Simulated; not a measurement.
# SiAsH (singlet): trial inputs and their diagnosis

5 inputs are run for SiAsH (singlet) as typed; the log has to tell whether the result can be used and what must change.

Program: an electronic-structure code, Gaussian basis. Level of theory: the settings change from run to run. These are calculated values, not measurements.

10 further runs of the same task are left out: 2 that didn't finish, 8 set aside as unsound or not needed. Runs told in other sessions of the task aren't counted.

## Step 1: What is computed

The geometry is a PBE0/def2-TZVP stationary point (not a proven minimum). No spin-orbit coupling is included. The filled d shell of As may be among the frozen orbitals whatever the setting's name suggests.

3 atoms, charge 0, spin multiplicity 1.

Atoms are counted from 1 here; the program's logs count them from 0.

Bond lengths: Si1–As2 2.042 Å, Si1–H3 1.485 Å. Angles: As2–Si1–H3 180.0°.

## Step 2: Try 1

The input, in.yaml:

```yaml
crystal:
  periodic: [false, false, false]
  atoms:
    - {symbol: Si, position_ang: [0.000000, 0.000000, 0.185667]}
    - {symbol: As, position_ang: [0.000000, 0.000000, -1.856233]}
    - {symbol: H, position_ang: [0.000000, 0.000000, 1.670567]}
basis:
  gaussian: {orbitals: def2-TZVP}
correlation: {active_space: {ras: {orbitals: [5, 0, 67], electrons: 10, max_holes: 2, max_particles: 2}, fixed_orbitals: true}}
scf: {lower_state_search: full}
output: {forces: true}
```

Command:

```console
$ dft run in.yaml --threads 1 --pin off --events-out ev --progress --plain --max-ram 2393MiB
```

Standard output:

```text
Functional definition: HF
  name "HF"
  cite "Fock, Z. Phys. 61, 126 (1930) doi:10.1007/BF01340294"
  parent pbe
  exchange = exact_x
  correlation = 0
590 factors; integrals over basis functions are off by at most 1.2e-3 eV
mean field evaluation 1: about -68671.1032 eV, gradient 1.3e1 eV
mean field evaluation 2: about -68671.2244 eV, gradient 1.3e1 eV
mean field evaluation 4: about -68672.0834 eV, gradient 2.4e0 eV
mean field evaluation 8: about -68672.1136 eV, gradient 2.2e-1 eV
mean field evaluation 16: about -68672.1143 eV, gradient 2.5e-6 eV
mean field -68672.11426676 eV, -2523.6536516726 hartree, gradient 2.5e-6 eV, S^2 0.000000; 0 other end points of the search recorded, 0 dependent functions left out
reference -68672.11426676 eV, -2523.6536516726 hartree; 24, 24 occupied and 67, 67 virtual orbitals, 590 factors
Error: with vectors over 41734 determinants and the model space of their search the run needs 2.68 GiB of the host's memory, and 2.33 GiB are given
refused for memory
```

Run time: 1.4 s. Hardware: 1 thread of Arm Neoverse V1, shared host.

What is wrong: The program refused it for memory. The method needs more than --max-ram allows. Cure: a smaller space or basis, or more memory.

## Step 3: Try 2

The input, in.yaml:

```yaml
crystal:
  periodic: [false, false, false]
  atoms:
    - {symbol: Si, position_ang: [0.000000, 0.000000, 0.185667]}
    - {symbol: As, position_ang: [0.000000, 0.000000, -1.856233]}
    - {symbol: H, position_ang: [0.000000, 0.000000, 1.670567]}
basis:
  gaussian: {orbitals: STO-3G}
magnetization: {spin_polarized: true, initial_magnetization: 4}
correlation: {method: ccsd, electrons: outside_noble_gas, diis_vectors: 4}
accuracy: high
```

Same command.

Standard output:

```text
Functional definition: HF
  name "HF"
  cite "Fock, Z. Phys. 61, 126 (1930) doi:10.1007/BF01340294"
  parent pbe
  exchange = exact_x
  correlation = 0
394 factors; integrals over basis functions are off by at most 1.4e-8 eV
mean field evaluation 1: about -67898.4430 eV, gradient 5.8e0 eV
mean field evaluation 2: about -67898.4761 eV, gradient 5.8e0 eV
mean field evaluation 4: about -67899.0189 eV, gradient 1.1e0 eV
mean field evaluation 8: about -67899.0558 eV, gradient 1.0e-2 eV
mean field evaluation 16: about -67898.8670 eV, gradient 2.5e0 eV
mean field evaluation 32: about -67895.9756 eV, gradient 4.8e-1 eV
mean field evaluation 64: about -67895.9820 eV, gradient 3.7e-3 eV
mean field -67899.05579711 eV, -2495.2442769108 hartree, gradient 2.5e-8 eV, S^2 6.086266; 2 other end points of the search recorded, 0 dependent functions left out
determinant -67899.05579711 eV, -2495.2442769108 hartree, with singles and doubles -67900.15492649 eV, -2495.2846691704 hartree
determinant -67897.00768925 eV, -2495.1690103352 hartree, with singles and doubles -67898.03677703 eV, -2495.2068286134 hartree
determinant -67895.98054935 eV, -2495.1312636402 hartree, with singles and doubles -67897.10309634 eV, -2495.1725164811 hartree
19 core orbitals not correlated: weight in the atoms' cores, before any rotation towards them, 0.992 or more for the frozen orbitals, at most 0.002 for the correlated occupied ones
reference -67899.05579711 eV, -2495.2442769108 hartree; 7, 3 occupied and 2, 6 virtual orbitals, 394 factors
second order -0.57475626 eV of doubles, -0.00000000 eV of singles
cycle   1  -1.09874881 eV  change    3.8e-4 eV  update   1.1e-3
cycle   2  -1.09825412 eV  change    4.9e-4 eV  update   8.3e-4
cycle   3  -1.09825550 eV  change   -1.4e-6 eV  update   3.6e-4
cycle   4  -1.09841691 eV  change   -1.6e-4 eV  update   1.7e-4
cycle   5  -1.09862444 eV  change   -2.1e-4 eV  update   7.6e-5
cycle   6  -1.09868951 eV  change   -6.5e-5 eV  update   1.9e-5
cycle   7  -1.09872056 eV  change   -3.1e-5 eV  update   9.2e-6
cycle   8  -1.09871717 eV  change    3.4e-6 eV  update   3.5e-6
cycle   9  -1.09871611 eV  change    1.1e-6 eV  update   9.8e-7
cycle  10  -1.09871583 eV  change    2.8e-7 eV  update   4.9e-7
cycle  11  -1.09871608 eV  change   -2.6e-7 eV  update   3.0e-7
cycle  12  -1.09871611 eV  change   -2.3e-8 eV  update   1.6e-7
cycle  13  -1.09871591 eV  change    2.0e-7 eV  update   8.4e-8
cycle  14  -1.09871581 eV  change    9.6e-8 eV  update   4.8e-8
cycle  15  -1.09871575 eV  change    6.2e-8 eV  update   3.2e-8
cycle  16  -1.09871570 eV  change    5.2e-8 eV  update   2.2e-8
cycle  17  -1.09871555 eV  change    1.4e-7 eV  update   8.2e-8
cycle  18  -1.09871536 eV  change    1.9e-7 eV  update   4.6e-8
cycle  19  -1.09871536 eV  change   -1.6e-9 eV  update   1.1e-8
cycle  20  -1.09871537 eV  change   -5.3e-9 eV  update   6.4e-9
cycle  21  -1.09871537 eV  change   -1.2e-9 eV  update   3.5e-9
cycle  22  -1.09871537 eV  change   2.9e-10 eV  update   1.8e-9
cycle  23  -1.09871537 eV  change   8.5e-10 eV  update   1.0e-9
Total energy: -67900.15451248 eV, -2495.2846539559 hartree
```

It took 0.72 s on 1 thread of Arm Neoverse V1, shared host.

What is wrong: The run converged, which proves nothing about the input. Far too many unpaired electrons are asked for. Its energy belongs to the state of multiplicity 5, not to the singlet that was meant. Cure: set initial_magnetization to that of the wanted state.

## Step 4: Try 3

The input, in.yaml:

```yaml
crystal:
  periodic: [false, false, false]
  atoms:
    - {symbol: Si, position_ang: [0.000000, 0.000000, 0.185667]}
    - {symbol: As, position_ang: [0.000000, 0.000000, -1.856233]}
    - {symbol: H, position_ang: [0.000000, 0.000000, 1.670567]}
basis:
  gaussian: {orbitals: cc-pVDZ}
correlation: {active_space: {window: {electrons: 2, orbitals: 2}, places: [1, 2]}}
accuracy: high
```

Launched as before.

Standard output:

```text
Error: invalid value for `correlation.active_space`: name one of window, places and ras
```

Wall time 0.03 s (1 thread of Arm Neoverse V1, shared host).

Diagnosis: The run was refused. The active space is defined twice. To mend it, keep one definition.

## Step 5: Try 4

The input, in.yaml:

```yaml
crystal:
  periodic: [false, false, false]
  atoms:
    - {symbol: Si, position_ang: [0.000000, 0.000000, 0.185667]}
    - {symbol: As, position_ang: [0.000000, 0.000000, -1.856233]}
    - {symbol: H, position_ang: [0.000000, 0.000000, 1.670567]}
basis:
  gaussian: {orbitals: def2-TZVPP}
magnetization: {spin_polarized: false}
correlation: {method: ccsdtq, electrons: all}
scf: {lower_state_search: light}
```

Same command.

Standard output:

```text
Functional definition: HF
  name "HF"
  cite "Fock, Z. Phys. 61, 126 (1930) doi:10.1007/BF01340294"
  parent pbe
  exchange = exact_x
  correlation = 0
1153 factors; integrals over basis functions are off by at most 1.6e-7 eV
mean field evaluation 1: about -68671.0452 eV, gradient 1.4e1 eV
mean field evaluation 2: about -68671.2224 eV, gradient 1.4e1 eV
mean field evaluation 4: about -68672.0880 eV, gradient 2.5e0 eV
mean field evaluation 8: about -68672.1206 eV, gradient 2.2e-1 eV
mean field evaluation 16: about -68672.1213 eV, gradient 2.8e-6 eV
mean field -68672.12128737 eV, -2523.6539096751 hartree, gradient 2.8e-6 eV, S^2 0.000000; 0 other end points of the search recorded, 0 dependent functions left out; unrestricted orbitals would lower it
reference -68672.12128737 eV, -2523.6539096751 hartree; 24, 24 occupied and 80, 80 virtual orbitals, 1153 factors
Error: with its amplitudes the run needs 7148.12 GiB of memory by its plan, which may be too low or too high, and 2.33 GiB are given
refused for memory
```

Run time: 3.1 s. Hardware: 1 thread of Arm Neoverse V1, shared host.

**Diagnosis.** The run was refused for memory. The method is too large for the memory allowed. Cure: freeze cores, shrink the basis or take a lower level.

## Step 6: Try 5

The input, in.yaml:

```yaml
crystal:
  periodic: [false, false, false]
  atoms:
    - {symbol: Si, position_ang: [0.000000, 0.000000, 0.185667]}
    - {symbol: As, position_ang: [0.000000, 0.000000, -1.856233]}
    - {symbol: H, position_ang: [0.000000, 0.000000, 1.670567]}
basis:
  gaussian: {orbitals: aug-cc-pVTZ}
magnetization: {spin_polarized: false}
correlation: {method: ccsdtq, electrons: all}
```

The command is unchanged.

Standard output:

```text
Functional definition: HF
  name "HF"
  cite "Fock, Z. Phys. 61, 126 (1930) doi:10.1007/BF01340294"
  parent pbe
  exchange = exact_x
  correlation = 0
1425 factors; integrals over basis functions are off by at most 1.9e-7 eV
mean field evaluation 1: about -68672.3864 eV, gradient 1.3e1 eV
mean field evaluation 2: about -68672.5331 eV, gradient 1.3e1 eV
mean field evaluation 4: about -68673.3707 eV, gradient 2.3e0 eV
mean field evaluation 8: about -68673.4039 eV, gradient 1.8e-1 eV
mean field evaluation 16: about -68673.4043 eV, gradient 2.5e-6 eV
mean field -68673.40433643 eV, -2523.7010608585 hartree, gradient 2.4e-6 eV, S^2 0.000000; 0 other end points of the search recorded, 0 dependent functions left out; unrestricted orbitals would lower it
reference -68673.40433643 eV, -2523.7010608585 hartree; 24, 24 occupied and 108, 108 virtual orbitals, 1425 factors
Error: with its amplitudes the run needs 23728.48 GiB of memory by its plan, which may be too low or too high, and 2.33 GiB are given
refused for memory
```

Run time: 6.5 s. Hardware: 1 thread of Arm Neoverse V1, shared host.

**Diagnosis.** The run was refused for memory. The method is too large for the memory allowed. Cure: freeze cores, shrink the basis or take a lower level.

## Step 7: How the runs ended

| try | level | ended | cause | time |
| --- | --- | --- | --- | --- |
| 1 | CISD/def2-TZVP | out of memory | the method needs more than --max-ram allows | 1.4 s |
| 2 | CCSD on UHF/STO-3G | converged | far too many unpaired electrons are asked for | 0.72 s |
| 3 | CASSCF(2,2)/cc-pVDZ | refused | the active space is defined twice | 0.03 s |
| 4 | CCSDTQ on RHF/def2-TZVPP | out of memory | the method is too large for the memory allowed | 3.1 s |
| 5 | CCSDTQ on RHF/aug-cc-pVTZ | out of memory | the method is too large for the memory allowed | 6.5 s |

3 out of memory, 1 converged, 1 refused. The input that converges on a wrong geometry or spin is the dangerous one: no error points at it, so geometry and ⟨S²⟩ have to be checked.
